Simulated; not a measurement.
# ZrC4: one candidate of a structure search, part 2 of 2

The task: take a trial cell of ZrC4 to zero force and stress.

DFT PBE, scalar-relativistic, plane waves, PAW. Earlier steps stand in the parts before.

## 4. Spin check on a coarse mesh

The input, input.yaml:

```yaml
crystal:
  lattice:
    - [-2.6800953926, 2.6800953926, 1.722334696]
    - [2.6800953926, -2.6800953926, 1.722334696]
    - [2.6800953926, 2.6800953926, -1.722334696]
  atoms:
    - { symbol: Zr, position: [0.0, 0.0, 0.0], spin: 1.0 }
    - { symbol: C, position: [0.4233453674, 0.8895822309, 0.3129275984] }
    - { symbol: C, position: [0.1104177691, 0.4233453674, 0.5337631365] }
    - { symbol: C, position: [0.8895822309, 0.5766546326, 0.4662368635] }
    - { symbol: C, position: [0.5766546326, 0.1104177691, 0.6870724016] }
basis:
  ecutwfc: 420
kpoints:
  mp_grid: { grid: [6, 6, 6] }
hamiltonian:
  xc: pbe
scf:
  occupations: { method: gaussian, width: 0.1 }
  lower_state_search: "off"
output:
  forces: true
  stress: true
  eigenvalues: true
  populations: true
magnetization:
  spin_polarized: true
```

On the command line:

```console
$ dft run input.yaml --threads 1 --pin off --max-ram 2560MiB --backend cpu --events-out ev --progress --plain --runs-dir out
```

Log, cut to the lines that bear on the results:

```text
[...]
SCF converged after 14 iterations
Magnetization: 0.0000 μB (14.0000 up, 14.0000 down)
Absolute magnetization: 0.0000 μB (∫|ρ↑−ρ↓|, with the PAW one-centre terms)
Spin contamination: 0.0000 ħ² per cell (⟨S²⟩ above its minimum at these occupations)
Per-site moments (μB) at R_I (Å): [(1.5633959217217995e-7, 0.9673649574542644), (3.476187201798977e-7, 0.5944145543644215), (3.476187202004825e-7, 0.5944145543644214), (3.4761872020432034e-7, 0.5944145543644214), (3.476187201703928e-7, 0.5944145543644215)]
Free energy (F): -5179.404228 eV
[...]
E sigma→0 (E₀):  -5179.399176 eV
Entropy (-TS):   -0.010103 eV (-2.021 meV/atom)
Fermi energy:    12.422185 eV
[...]
--- Forces (eV/Å), atoms counted from 1 ---
  atom   1  Zr     0.00000000     0.00000000     0.00000000
  atom   2  C      0.02830498     0.02176535     0.00000000
  atom   3  C      0.02176535    -0.02830498    -0.00000000
  atom   4  C     -0.02176535     0.02830498     0.00000000
  atom   5  C     -0.02830498    -0.02176535    -0.00000000
[...]
--- Stress (GPa, compression-positive) ---
       -0.045830       0.000000       0.000000
       -0.000000      -0.045830      -0.000000
        0.000000      -0.000000      -0.009366
  P = ⅓ Tr σ = -0.0337 GPa (-0.337 kbar)
--- Band table (eV; the first three rows and the last of 72) ---
  k-point 0 ↑: bands = ["-37.0736", "-15.0835", "-15.0835", "-14.9398", "-6.2293", "3.4590", "4.4497", "5.0843", "5.0843", "6.1099", "6.8824", "10.4288", "11.2718", "11.2718", "11.3622", "11.4750", "11.4750", "16.7714", "18.0354", "18.0354"]
[...]
--- Löwdin populations: 5 sites ---
  site symbol       q [e]    m [muB]
     0     Zr     10.9825     0.0000
     1      C      4.2182     0.0000
     2      C      4.2182     0.0000
     3      C      4.2182     0.0000
     4      C      4.2182     0.0000
  spilling = 0.005168 (of n_electrons = 28.000000)
```

Run time: 6.7 s. Hardware: 1 thread of Arm Neoverse V2, shared host; peak memory 0.35 GiB.

Per atom:

| atom | Löwdin electrons |
| --- | --- |
| Zr1 | 10.98 |
| C2 | 4.22 |
| C3 | 4.22 |
| C4 | 4.22 |
| C5 | 4.22 |

The same cell is solved with trial moments on Zr. The largest site moment that stays is 0.00 μB and the cell's total 0.00 μB. The workflow keeps spin only above 0.25 μB on a site, so the next run goes without spin.

## 5. Final relaxation

The end of the coarse run is made exact in the group found at a tolerance of 0.06 Å and reduced to its primitive cell.

input.yaml, as its differences from that of step 4:

```diff
@@ -6,3 +6,3 @@
   atoms:
-    - { symbol: Zr, position: [0.0, 0.0, 0.0], spin: 1.0 }
+    - { symbol: Zr, position: [0.0, 0.0, 0.0] }
     - { symbol: C, position: [0.4233453674, 0.8895822309, 0.3129275984] }
@@ -14,3 +14,3 @@
 kpoints:
-  mp_grid: { grid: [6, 6, 6] }
+  mp_grid: { grid: [14, 14, 14] }
 hamiltonian:
@@ -19,3 +19,2 @@
   occupations: { method: gaussian, width: 0.1 }
-  lower_state_search: "off"
 output:
@@ -24,4 +23,10 @@
   eigenvalues: true
-  populations: true
-magnetization:
-  spin_polarized: true
+  write_density: true
+  write_potential: true
+  elf: true
+  volumetric_format: npy
+relax:
+  adjacent_minimum: "off"
+  f_tol: 0.01
+  max_steps: 80
+  cell: { stress_tol: 0.05 }
```

On the command line:

```console
$ dft run input.yaml --threads 1 --pin off --max-ram 2560MiB --backend cpu --events-out ev --progress --plain --runs-dir out
```

Log:

```text
Warning: RAYON_NUM_THREADS=1 ignored (pool sized by the plan → 1); use --threads N
[... 9 set-up lines as earlier in the session ...]
Crystal: 5 atoms, lattice volume = 49.486 Å³
Basis set: ecut = 420 eV, 965 PW (Γ), exchange–correlation on 60×60×60 points (8 copies of the dense FFT grid, shifted against one another)
Bands: 19, of which v1, the nominal top of the filled ones, is band 14 counted from 1 (13 counted from 0)
[... 1 set-up line as earlier in the session ...]
Space group: I4/m (ITA 87), of the structure as read, at distance tolerance 3.7e-5 Å
k-points: 376 of 2744
[... 8 set-up lines as earlier in the session ...]
SCF iter   1: F=—  HF=-5179.347713 eV  |F-HF|=—  |Δ(HF+E_count)|=         —  Δρ=1.34e-2  dr2=1.05e-1  ethr=1.77e-3  ⟨swp⟩=4.7  Hψ=32383  notcnv=0
preconditioner: auto → Kerker (q_TF=auto, 2.481 Å⁻¹)  [metal: Δε(μ)=0.006 eV  Ē_g=9.200 eV  σ=0.100 eV  W_gap=0.03  n_scr=16 (ndim 8)  ℏωp=23.6 eV  f_vac=0.000  D(μ)=1.77/eV (n_scr^D=16)]
SCF iter   2: F=—  HF=-5179.332675 eV  |F-HF|=—  |Δ(HF+E_count)|=   1.50e-2  Δρ=6.54e-3  dr2=1.37e-2  ethr=3.76e-4  ⟨swp⟩=1.0  Hψ=10163  notcnv=0  defer=2
SCF iter   3: F=—  HF=-5179.332663 eV  |F-HF|=—  |Δ(HF+E_count)|=   1.11e-5  Δρ=2.17e-3  dr2=1.28e-3  ethr=4.89e-5  ⟨swp⟩=1.9  Hψ=7890  notcnv=0  defer=2
SCF iter   4: F=—  HF=-5179.332839 eV  |F-HF|=—  |Δ(HF+E_count)|=   1.76e-4  Δρ=2.66e-4  dr2=4.22e-5  ethr=4.57e-6  ⟨swp⟩=1.7  Hψ=10396  notcnv=0  defer=2
SCF iter   5: F=—  HF=-5179.332837 eV  |F-HF|=—  |Δ(HF+E_count)|=   2.59e-6  Δρ=5.43e-5  dr2=1.21e-6  ethr=1.51e-7  ⟨swp⟩=2.6  Hψ=11312  notcnv=0  defer=13
SCF iter   6: F=-5179.332837 eV  HF=-5179.332837 eV  |F-HF|=7.37e-11  |Δ(HF+E_count)|=   9.90e-8  Δρ=1.17e-5  dr2=6.37e-8  ethr=3.57e-10  ⟨swp⟩=11.6  Hψ=51894  notcnv=0
SCF 1 converged in 6 iterations: F = -5179.332837 eV  dr2 = 6.37e-8
relax step   1: F+E_penalty+E_count = -5179.33283661 eV  Δ(F+E_penalty+E_count) = +0.000e0 eV  max|allowed force component| = 1.188e-1 eV/Å  Δτ_max = 0.0000 Å  P = +0.041 GPa  Ω = 49.486 Å³  (6 SCF iters, dr2 threshold 1.00e-7 eV, accepted)
Crystal: 5 atoms, lattice volume = 49.967 Å³
[... 2 set-up lines as earlier in the session ...]
iter 1 solved again at ethr=2.49e-5 eV; its pass at ethr=3.10e-3 eV (dr2=6.97e-3 eV) is discarded
SCF iter   1: F=—  HF=-5179.347728 eV  |F-HF|=—  |Δ(HF+E_count)|=         —  Δρ=3.90e-3  dr2=7.09e-3  ethr=2.49e-5  ⟨swp⟩=1.6  Hψ=47307  notcnv=0
preconditioner: auto → Kerker (q_TF=auto, 2.477 Å⁻¹)  [metal: Δε(μ)=0.005 eV  Ē_g=9.076 eV  σ=0.100 eV  W_gap=0.03  n_scr=16 (ndim 8)  ℏωp=23.5 eV  f_vac=0.000  D(μ)=1.20/eV (n_scr^D=4)]
SCF iter   2: F=—  HF=-5179.346569 eV  |F-HF|=—  |Δ(HF+E_count)|=   1.16e-3  Δρ=1.95e-3  dr2=1.12e-3  ethr=2.49e-5  ⟨swp⟩=1.8  Hψ=8310  notcnv=0
SCF iter   3: F=—  HF=-5179.346383 eV  |F-HF|=—  |Δ(HF+E_count)|=   1.86e-4  Δρ=4.43e-4  dr2=5.75e-5  ethr=4.01e-6  ⟨swp⟩=2.1  Hψ=10723  notcnv=0
SCF iter   4: F=—  HF=-5179.346377 eV  |F-HF|=—  |Δ(HF+E_count)|=   5.87e-6  Δρ=8.02e-5  dr2=2.12e-6  ethr=2.05e-7  ⟨swp⟩=2.0  Hψ=10918  notcnv=0
SCF iter   5: F=-5179.346378 eV  HF=-5179.346378 eV  |F-HF|=2.40e-8  |Δ(HF+E_count)|=   6.82e-7  Δρ=1.24e-5  dr2=9.01e-8  ethr=1.79e-9  ⟨swp⟩=10.0  Hψ=53266  notcnv=0
SCF 2 converged in 5 iterations: F = -5179.346378 eV  dr2 = 9.01e-8
relax step   2: F+E_penalty+E_count = -5179.34637808 eV  Δ(F+E_penalty+E_count) = -1.354e-2 eV  max|allowed force component| = 1.494e-1 eV/Å  Δτ_max = 0.0171 Å  P = -1.626 GPa  Ω = 49.967 Å³  energy of the carried Pulay correction = -1.058e-3 eV  (5 SCF iters, dr2 threshold 5.00e-7 eV, accepted)
Crystal: 5 atoms, lattice volume = 49.350 Å³
iter 1 solved again at ethr=1.04e-5 eV; its pass at ethr=3.10e-3 eV (dr2=2.90e-3 eV) is discarded
SCF iter   1: F=—  HF=-5179.356112 eV  |F-HF|=—  |Δ(HF+E_count)|=         —  Δρ=2.44e-3  dr2=2.85e-3  ethr=1.04e-5  ⟨swp⟩=1.2  Hψ=46484  notcnv=0
preconditioner: auto → Kerker (q_TF=auto, 2.482 Å⁻¹)  [metal: Δε(μ)=0.009 eV  Ē_g=9.166 eV  σ=0.100 eV  W_gap=0.05  n_scr=16 (ndim 8)  ℏωp=23.6 eV  f_vac=0.000  D(μ)=1.07/eV (n_scr^D=4)]
SCF iter   2: F=—  HF=-5179.355663 eV  |F-HF|=—  |Δ(HF+E_count)|=   4.49e-4  Δρ=1.24e-3  dr2=5.41e-4  ethr=1.02e-5  ⟨swp⟩=1.4  Hψ=7465  notcnv=0
SCF iter   3: F=—  HF=-5179.355553 eV  |F-HF|=—  |Δ(HF+E_count)|=   1.10e-4  Δρ=2.85e-4  dr2=4.27e-5  ethr=1.93e-6  ⟨swp⟩=1.7  Hψ=8641  notcnv=0
SCF iter   4: F=—  HF=-5179.355540 eV  |F-HF|=—  |Δ(HF+E_count)|=   1.34e-5  Δρ=6.74e-5  dr2=2.25e-6  ethr=1.52e-7  ⟨swp⟩=2.3  Hψ=10187  notcnv=0
SCF iter   5: F=-5179.355540 eV  HF=-5179.355540 eV  |F-HF|=7.09e-9  |Δ(HF+E_count)|=   1.70e-7  Δρ=1.04e-5  dr2=4.78e-8  ethr=1.79e-9  ⟨swp⟩=10.1  Hψ=52913  notcnv=0
SCF 3 converged in 5 iterations: F = -5179.355540 eV  dr2 = 4.78e-8
relax step   3: F+E_penalty+E_count = -5179.35553998 eV  Δ(F+E_penalty+E_count) = -9.162e-3 eV  max|allowed force component| = 2.753e-2 eV/Å  Δτ_max = 0.0057 Å  P = -0.617 GPa  Ω = 49.350 Å³  energy of the carried Pulay correction = +3.006e-4 eV  (5 SCF iters, dr2 threshold 5.00e-7 eV, accepted)
[... 8 lines left out ...]
relax step   4: F+E_penalty+E_count = -5179.35832001 eV  Δ(F+E_penalty+E_count) = -2.780e-3 eV  max|allowed force component| = 2.473e-2 eV/Å  Δτ_max = 0.0079 Å  P = +0.160 GPa  Ω = 49.040 Å³  energy of the carried Pulay correction = +9.897e-4 eV  (4 SCF iters, dr2 threshold 5.00e-7 eV, accepted)
[... 7 lines left out ...]
relax step   5: F+E_penalty+E_count = -5179.35851087 eV  Δ(F+E_penalty+E_count) = -1.909e-4 eV  max|allowed force component| = 1.241e-2 eV/Å  Δτ_max = 0.0014 Å  P = +0.104 GPa  Ω = 49.010 Å³  energy of the carried Pulay correction = +1.055e-3 eV  (3 SCF iters, dr2 threshold 2.73e-7 eV, accepted)
[... 8 lines left out ...]
relax step   6: F+E_penalty+E_count = -5179.35857783 eV  Δ(F+E_penalty+E_count) = -6.696e-5 eV  max|allowed force component| = 4.284e-3 eV/Å  Δτ_max = 0.0018 Å  P = -0.024 GPa  Ω = 49.006 Å³  energy of the carried Pulay correction = +1.063e-3 eV  (4 SCF iters, dr2 threshold 7.39e-8 eV, accepted)
[... 9 lines left out ...]
relax step   7: F+E_penalty+E_count = -5179.35848438 eV  Δ(F+E_penalty+E_count) = +9.345e-5 eV  max|allowed force component| = 4.067e-3 eV/Å  Δτ_max = 0.0000 Å  P = -0.026 GPa  Ω = 49.006 Å³  stress off target by 1.84e-1 GPa  SCF on the basis re-selected at this cell (its energy is not comparable with the rows above)  (5 SCF iters)
[... 8 lines left out ...]
relax step   8: F+E_penalty+E_count = -5179.35851162 eV  Δ(F+E_penalty+E_count) = -2.724e-5 eV  max|allowed force component| = 8.535e-4 eV/Å  Δτ_max = 0.0002 Å  P = -0.001 GPa  Ω = 48.994 Å³  energy of the carried Pulay correction = +9.692e-6 eV  (3 SCF iters, dr2 threshold 8.50e-8 eV, accepted)
iter 1 solved again at ethr=3.64e-8 eV; its pass at ethr=3.10e-3 eV (dr2=1.02e-5 eV) is discarded
SCF iter   1: F=—  HF=-5179.358503 eV  |F-HF|=—  |Δ(HF+E_count)|=         —  Δρ=9.09e-6  dr2=5.08e-8  ethr=3.64e-8  ⟨swp⟩=3.8  Hψ=52833  notcnv=0
SCF iter   2: F=—  HF=-5179.358494 eV  |F-HF|=—  |Δ(HF+E_count)|=   9.41e-6  Δρ=5.94e-6  dr2=2.38e-8  ethr=1.81e-10  ⟨swp⟩=1.8  Hψ=9242  notcnv=0
SCF iter   3: F=—  HF=-5179.358494 eV  |F-HF|=—  |Δ(HF+E_count)|=   4.09e-9  Δρ=1.13e-6  dr2=8.66e-10  ethr=8.51e-11  ⟨swp⟩=2.2  Hψ=11670  notcnv=0
SCF iter   4: F=-5179.358494 eV  HF=-5179.358494 eV  |F-HF|=1.00e-11  |Δ(HF+E_count)|=  2.55e-11  Δρ=2.86e-7  dr2=2.67e-11  ethr=1.00e-12  ⟨swp⟩=4.5  Hψ=36939  notcnv=0
SCF 9 converged in 4 iterations: F = -5179.358494 eV  dr2 = 2.67e-11
relax step   9: F+E_penalty+E_count = -5179.35849393 eV  Δ(F+E_penalty+E_count) = +1.768e-5 eV  max|allowed force component| = 7.730e-4 eV/Å  Δτ_max = 0.0000 Å  P = -0.001 GPa  Ω = 48.994 Å³  stress off target by 1.35e-3 GPa  SCF on the basis re-selected at this cell (its energy is not comparable with the rows above)  (4 SCF iters)
basis re-selected at this cell: Δ(F+E_penalty+E_count) = +1.768e-5 eV, ΔP = +0.000 GPa vs the last step (what re-selecting the basis moved, of the pressure what is left beyond the Pulay correction that the steps carried, after the strain that the cell walked since its last selection, with what the two solves' SCF thresholds leave and, on support functions, any second-order correction that the steps lacked; it is no measure of the basis error at this ecutwfc). This SCF's stress stands 1.35e-3 GPa from its target on what of the cell is left free (relax.cell.stress_tol is 5.00e-2 GPa) and its largest allowed force component is 7.73e-4 eV/Å (relax.f_tol is 1.00e-2 eV/Å): within both
SCF converged after 4 iterations
Free energy (F): -5179.358494 eV
Harris-Foulkes:  -5179.358494 eV  (|F-HF|=1.00e-11)
Internal energy: -5179.353257 eV  (E = F + TS)
E sigma→0 (E₀):  -5179.355876 eV
Entropy (-TS):   -0.005237 eV (-1.047 meV/atom)
Fermi energy:    12.711556 eV
--- Per-component energies (eV) ---
  E_band       = -44.771934
  E_kinetic    = 675.388972
  E_local      = -870.451447  (includes V_loc(G=0)·N_el)
  E_nonlocal   = 188.436207
  E_hartree    = 245.157836
  E_xc         = -352.321147
  E_vxc        = -427.071688  (∫ρ·V_xc dr)
  E_paw        = -3346.534747  (= ΣΔE_a)
  E_vpaw       = -101.389742  (= ΣTr[D̂ρ^β])
  E_aug_tail   = 0.000047  (compensation charges beyond the density's cutoff)
  E_ewald      = -1719.028976
  E_smearing   = -0.005237  (= −TS)
  E_closure    = -0.000000  (closes the sum)
  Σ components = -5179.358494   (vs F -5179.358494, Δ=0.00e0)
--- Forces (eV/Å), atoms counted from 1 ---
  atom   1  Zr    -0.00000000     0.00000000     0.00000000
  atom   2  C      0.00077299     0.00071817     0.00000000
  atom   3  C      0.00071817    -0.00077299     0.00000000
  atom   4  C     -0.00071817     0.00077299     0.00000000
  atom   5  C     -0.00077299    -0.00071817     0.00000000
  max |Σ_I F_I| component: 6.94e-18 eV/Å
--- Stress (GPa, compression-positive) ---
       -0.001354      -0.000000      -0.000000
        0.000000      -0.001354       0.000000
        0.000000       0.000000      -0.000629
  P = ⅓ Tr σ = -0.0011 GPa (-0.011 kbar)
--- Band table (eV; the first three rows and the last of 376) ---
  k-point 0: bands = ["-36.8446", "-14.8632", "-14.8632", "-14.6835", "-6.2642", "4.0889", "4.5662", "5.0181", "5.0181", "6.1652", "6.9352", "10.3462", "11.4450", "11.5381", "11.5381", "11.9139", "11.9139", "17.0808", "18.1524"]
  k-point 1: bands = ["-36.8444", "-14.8695", "-14.8625", "-14.6839", "-6.2419", "4.0803", "4.5455", "4.6220", "4.9874", "6.4300", "7.1740", "10.3497", "11.0766", "11.5904", "11.6277", "12.0039", "12.3382", "16.9919", "18.0066"]
  k-point 2: bands = ["-36.8439", "-14.8868", "-14.8607", "-14.6852", "-6.1787", "3.9311", "4.0881", "4.4884", "4.9010", "6.7208", "7.8552", "10.3752", "10.6191", "11.7450", "11.8889", "12.2258", "12.9648", "16.7438", "17.6103"]
  k-point 375: bands = ["-36.8376", "-14.9432", "-14.9432", "-14.7034", "-5.8853", "3.2203", "3.2203", "3.8326", "4.2010", "8.2767", "9.4649", "10.9032", "12.7397", "12.7397", "13.2006", "13.2006", "14.5119", "15.0918", "16.3480"]
--- Relaxed structure (7 steps of the walk, 7 accepted, 2 SCFs on fresh bases) ---
  F+E_penalty+E_count = -5179.35849393 eV   max|allowed force component| = 7.730e-4 eV/Å   (the final SCF, on the basis selected at the relaxed cell)
  cell:  # Å, volume = 48.9943 Å³
    - [-2.6952839292804596, 2.6952839292804596, 1.6860732481307423]
    - [2.6952839292804596, -2.6952839292804596, 1.6860732481307423]
    - [2.6952839292804596, 2.6952839292804596, -1.6860732481307423]
  atoms:
    - { symbol: Zr, position: [2.2654164410277715e-19, -9.854308681814428e-20, 1.2799855728463298e-19] }
    - { symbol: C, position: [0.42160751291276377, 0.890063575738888, 0.31167108865165166] }
    - { symbol: C, position: [0.10993642426111229, 0.4216075129127639, 0.531543937173876] }
    - { symbol: C, position: [0.890063575738888, 0.5783924870872361, 0.468456062826124] }
    - { symbol: C, position: [0.5783924870872362, 0.1099364242611123, 0.6883289113483485] }
```

It took 2.6 min on 1 thread of Arm Neoverse V2, shared host; peak memory 0.59 GiB.

Relaxation path:

```
step  energy from step 1 (eV/cell)  largest force component (eV/Å)  pressure (GPa)  volume (Å³)
   1                        0.0000                          0.1188            0.04        49.49
   2                       -0.0135                          0.1494           -1.63        49.97
   3                       -0.0227                          0.0275           -0.62        49.35
   4                       -0.0255                          0.0247            0.16        49.04
   5                       -0.0257                          0.0124            0.10        49.01
   6                       -0.0257                          0.0043           -0.02        49.01
   7                       -0.0256                          0.0041           -0.03        49.01
   8                       -0.0257                          0.0009            0.00        48.99
   9                       -0.0257                          0.0008            0.00        48.99
```

Step 1 is the start. Steps 7, 9 each repeat the geometry before them on a plane-wave basis chosen anew, so the energy can jump there without any move.

Lengths and angles in the start's conventional setting:

|  | before | after | change |
| --- | --- | --- | --- |
| a (Å) | 5.360 | 5.391 | +0.6 % |
| b (Å) | 5.360 | 5.391 | +0.6 % |
| c (Å) | 3.445 | 3.372 | -2.1 % |
| volume (Å³/atom) | 9.90 | 9.80 | -1.0 % |
| shortest distance (Å) | 1.441 | 1.456 | +1.0 % |
| space group (0.01 Å) | I4/m | I4/m | same |

Forces and stress were held to the start's 8 operations: a distortion of lower symmetry was not tested.

Axes a, b and c in the maps are those of this run's conventional cell (a, b, c = 5.391, 5.391, 3.372 Å).

Density in a lattice plane of the grid's cell (edges 5.39 and 5.39 Å, at 0.000 of the third edge), which holds Zr and C.

Values in e/Å³, 12 rows by 12 columns:
```
3.85 2.72 0.70 0.57 1.47 1.74 1.75 0.70 0.27 0.17 0.56 2.71
1.07 0.55 0.24 0.44 1.32 1.77 1.24 0.40 0.13 0.11 0.24 0.70
0.38 0.17 0.11 0.19 0.48 0.76 0.53 0.21 0.11 0.19 0.44 0.57
0.74 0.27 0.13 0.11 0.16 0.23 0.20 0.13 0.16 0.48 1.32 1.47
1.40 0.70 0.40 0.21 0.13 0.12 0.12 0.12 0.23 0.76 1.78 1.74
1.90 1.75 1.24 0.53 0.20 0.12 0.11 0.12 0.20 0.53 1.24 1.75
1.40 1.74 1.78 0.76 0.23 0.12 0.12 0.12 0.13 0.21 0.40 0.70
0.74 1.47 1.32 0.48 0.16 0.13 0.20 0.23 0.16 0.11 0.13 0.27
0.38 0.57 0.44 0.19 0.11 0.21 0.53 0.76 0.48 0.19 0.11 0.17
1.07 0.70 0.24 0.11 0.13 0.40 1.24 1.77 1.32 0.44 0.24 0.55
3.85 2.71 0.56 0.17 0.27 0.70 1.75 1.74 1.47 0.57 0.70 2.72
2.65 3.85 1.07 0.38 0.74 1.40 1.90 1.40 0.74 0.38 1.07 3.85
```
Columns run along the first of these edges and rows up along the second, over one cell in 12 and 12 even steps from the bottom left corner. Atoms in the plane (fractional): Zr at (0.00, 0.00), C at (0.89, 0.58), C at (0.42, 0.89), C at (0.58, 0.11), C at (0.11, 0.42).

ELF in the same plane.

Values, 12 rows by 12 columns:
```
0.70 0.79 0.37 0.74 0.78 0.15 0.69 0.63 0.28 0.09 0.29 0.79
0.51 0.29 0.15 0.81 0.88 0.55 0.72 0.51 0.08 0.06 0.14 0.37
0.39 0.09 0.05 0.41 0.85 0.91 0.86 0.38 0.07 0.41 0.81 0.73
0.71 0.28 0.08 0.07 0.30 0.60 0.53 0.18 0.30 0.85 0.88 0.78
0.77 0.63 0.51 0.38 0.18 0.19 0.20 0.19 0.60 0.91 0.55 0.15
0.91 0.70 0.72 0.86 0.53 0.20 0.16 0.20 0.53 0.86 0.72 0.70
0.77 0.15 0.55 0.91 0.60 0.19 0.20 0.19 0.18 0.38 0.51 0.63
0.71 0.78 0.88 0.85 0.30 0.18 0.53 0.60 0.30 0.07 0.08 0.28
0.39 0.73 0.81 0.41 0.07 0.38 0.86 0.91 0.85 0.41 0.05 0.09
0.51 0.37 0.14 0.06 0.08 0.51 0.72 0.55 0.88 0.81 0.15 0.29
0.70 0.79 0.29 0.09 0.28 0.63 0.69 0.15 0.78 0.74 0.37 0.79
0.00 0.70 0.51 0.39 0.71 0.77 0.91 0.77 0.71 0.39 0.51 0.70
```
Columns run along the first of these edges and rows up along the second, over one cell in 12 and 12 even steps from the bottom left corner. Atoms in the plane (fractional): Zr at (0.00, 0.00), C at (0.89, 0.58), C at (0.42, 0.89), C at (0.58, 0.11), C at (0.11, 0.42).

Both are smooth fields of the valence electrons: close to the nuclei they are not physical.

Maxima of ELF outside the ion cores: 0.91 beside C, off the lines to its neighbours, 0.8 Å from C; 0.91 on the C–Zr line, 0.8 Å from C.

## 6. Outcome

The summary covers parts 1 to 2. Changes of volume or cell count from the first structure of part 1.

```
                              quantity                                                                      value
symmetry at the end (tolerance 0.05 Å)                                                  space group I4/m (No. 87)
                     conventional cell  a = 5.391 Å, b = 5.391 Å, c = 3.372 Å, α = 90.00°, β = 90.00°, γ = 90.00°
                                volume                                                               9.80 Å³/atom
              energy over the elements                                                              +1.65 eV/atom
                       gap on the mesh                                                               none (metal)
```

The space group I4/m (No. 87) is kept, and the volume per atom shrinks by 18.5 % from the first guess. With a positive formation energy it can't be a ground state. No finished test with a distortion of lower symmetry is shown, so the end may be a saddle point. Other magnetic orders were not searched.
